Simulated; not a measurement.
**How Mg converges under other mixers and occupations**

Aim: run Mg with the default SCF settings, then change one group of settings at a time and see what moves: the number of iterations, the state or the numbers. Mg is taken in its experimental structure (space group P6_3/mmc), 2 atoms in the cell. Source: COD entry 9013055.

The COD entry's cell or inner coordinates are ideal or old and differ from later refinements, so a difference from it is no clean test against experiment.

Program: an electronic-structure code. Level of theory: DFT PBEsol, PAW, plane waves, scalar-relativistic. These are calculated values, not measurements.

2 further runs of the same task are left out: 1 that didn't finish, 1 set aside as unsound or not needed.

## 1. The system as given

It takes space group P6_3/mmc (No. 194, hexagonal). The conventional cell has a = 3.203 Å, b = 3.203 Å, c = 5.201 Å, α = 90.00°, β = 90.00°, γ = 120.00°. Mg (site symmetry -6m2) has 12 Mg at 3.19 to 3.20 Å as nearest neighbours.

As a file:

```
Mg
1.0
     3.20320    0.00000    0.00000
    -1.60160    2.77405    0.00000
     0.00000    0.00000    5.20100
Mg
2
Direct
  0.33333 0.66667 0.25000
  0.66667 0.33333 0.75000
```

In tables a label like Mg2 counts atoms in the order of input.yaml; a structure file may count by element.

After the default run come: 2 bands beyond the filled ones; fixed occupations; Broyden, β 0.1, history 4, no preconditioner; Broyden, β 0.3, preconditioner Kerker scaled by the density of states; tetrahedron occupations; cutoff 120 eV; one k-point (Gamma), no switch to direct minimisation.

The search for lower states is off throughout, and inputs that name a mixer don't switch to direct minimisation unless they say so. Spin polarisation is off.

## 2. Default SCF settings

Contents of input.yaml:

```yaml
crystal:
  lattice:
    - [3.20319889, 0.0, 0.0]
    - [-1.60159944, 2.77405161, 0.0]
    - [0.0, 0.0, 5.201]
  atoms:
    - { symbol: Mg, position: [0.33333333, 0.66666667, 0.25] }
    - { symbol: Mg, position: [0.66666667, 0.33333333, 0.75] }
hamiltonian:
  xc: pbesol
  pseudopotentials: { kind: paw }
basis:
  ecutwfc: 420
kpoints:
  mp_grid: { grid: [9, 9, 5] }
scf:
  occupations: { method: gaussian, width: 0.1 }
  lower_state_search: "off"
output:
  forces: true
  stress: true
  write_density: true
  write_potential: true
  elf: true
  volumetric_format: npy
```

Run with:

```console
$ dft run input.yaml --threads 2 --pin off --max-ram 5120MiB --backend cpu --events-out ev --progress --plain --runs-dir out
```

**Question.** Each change named above is then made alone on this input. How many iterations does the default take, and what do the changes move? Wanted: largest shift of the free energy by occupations, cutoff, mesh or field.

The runs gave:

| quantity | value |
| --- | --- |
| default run | 6 iterations, with no gap on the k-mesh |
| fewest iterations to that state among the runs shown | 5 (Broyden, β 0.1, history 4, no preconditioner) |
| most iterations to it | 6 (Broyden, β 0.3, preconditioner Kerker scaled by the density of states) |
| runs that end in another state, among changes of path alone | 0 |
| largest shift of the free energy by occupations, cutoff, mesh or field | +58323 meV/atom (cutoff 120 eV) |

4 runs solve the same problem and reach the default's state, in 5 to 6 iterations: there the settings change the path, not the answer. Occupations, cutoff, mesh and fields change the problem that is solved, not just the path; the largest shift here is that of “cutoff 120 eV”. Other settings tried on this cell gave no result: Anderson, β 1.2, history 8 (input refused); 0 bands beyond the filled ones (input refused); linear mixing, β 0.05, no preconditioner (not converged after 60 iterations, still settling). Counts include iterations that the program adds to test a close, so a difference of one or two ranks nothing. The starting density is a sum of atomic densities corrected by a trained network, so it is already close to self-consistency.

**Sources of the measured values.**

Magnesium, hexagonal close-packed (P6₃/mmc)

Q: What is the spacing of the hexagonal planes?
A: STEM fringes in the Mg layers of a Mg/Co multilayer give c/2 = 0.26 ± 0.01 nm, matching bulk Mg [3]. This agrees with the hexagonal close-packed structure but is too coarse to test a computed c.

Q: How stiff is it?
A: Nanoindentation of a diamond-polished polycrystal gives a Young modulus of 38 ± 2 GPa [2], below the usual 45 GPa or so.

Q: How well does it conduct?
A: At room temperature, a film on glass has a resistivity of 5.69 ± 0.06 μΩ cm, above the usual 4.4 μΩ cm or so, probably because of surface oxide or impurities [1]. Phonons and defects supply all of this, so a static, perfect crystal would show none.

Q: What do core-level spectra show?
A: XPS of an argon-sputtered film puts Mg 2p at 48.7 eV [6], a doubtful value about 1 eV below the usual one. In ball-milled Mg(B₃H₈)₂–MgH₂, a small, broad X-ray absorption peak near 1300 eV is assigned to metallic Mg at the surface [5].

Q: How does its deposition compare with sodium's?
A: In tetrahydrofuran, cyclic voltammetry places Mg deposition 0.57 V above that of Na [4], which is not a difference of standard potentials.

Sources

[1] "The highly tunable Mg-Ni-H switchable mirror system" (2005, arXiv:cond-mat/0503147)
[2] "Enhancing Magnesium Bioactivity for Biomedical Applications: Effects of Laser Texturing and Sandblasting on Surface Properties" (2024, doi:10.3390/ma17204978)
[3] "Investigation of the thermal stability of Mg/Co periodic multilayers for EUV applications" (2011, arXiv:1112.1292)
[4] "Magnesium-Sodium Hybrid Battery With High Voltage, Capacity and Cyclability" (2018, doi:10.3389/fchem.2018.00611)
[5] "Thermal Conversion of Unsolvated Mg(B3H8)2 to BH4– in the Presence of MgH2" (2021, doi:10.1021/acsaem.1c00159)
[6] "Destabilized Passivation Layer on Magnesium-Based Intermetallics as Potential Anode Active Materials for Magnesium Ion Batteries" (2019, doi:10.3389/fchem.2019.00007)

Time and hardware: 9 of the runs behind this (inputs of 2 atoms; 1 unconverged or failed) lasted 0.25 to 2.2 s of wall time each (median 0.61 s), on 2 threads of Arm Neoverse V1. The hosts were shared, so the times are rough. The program was a development build.
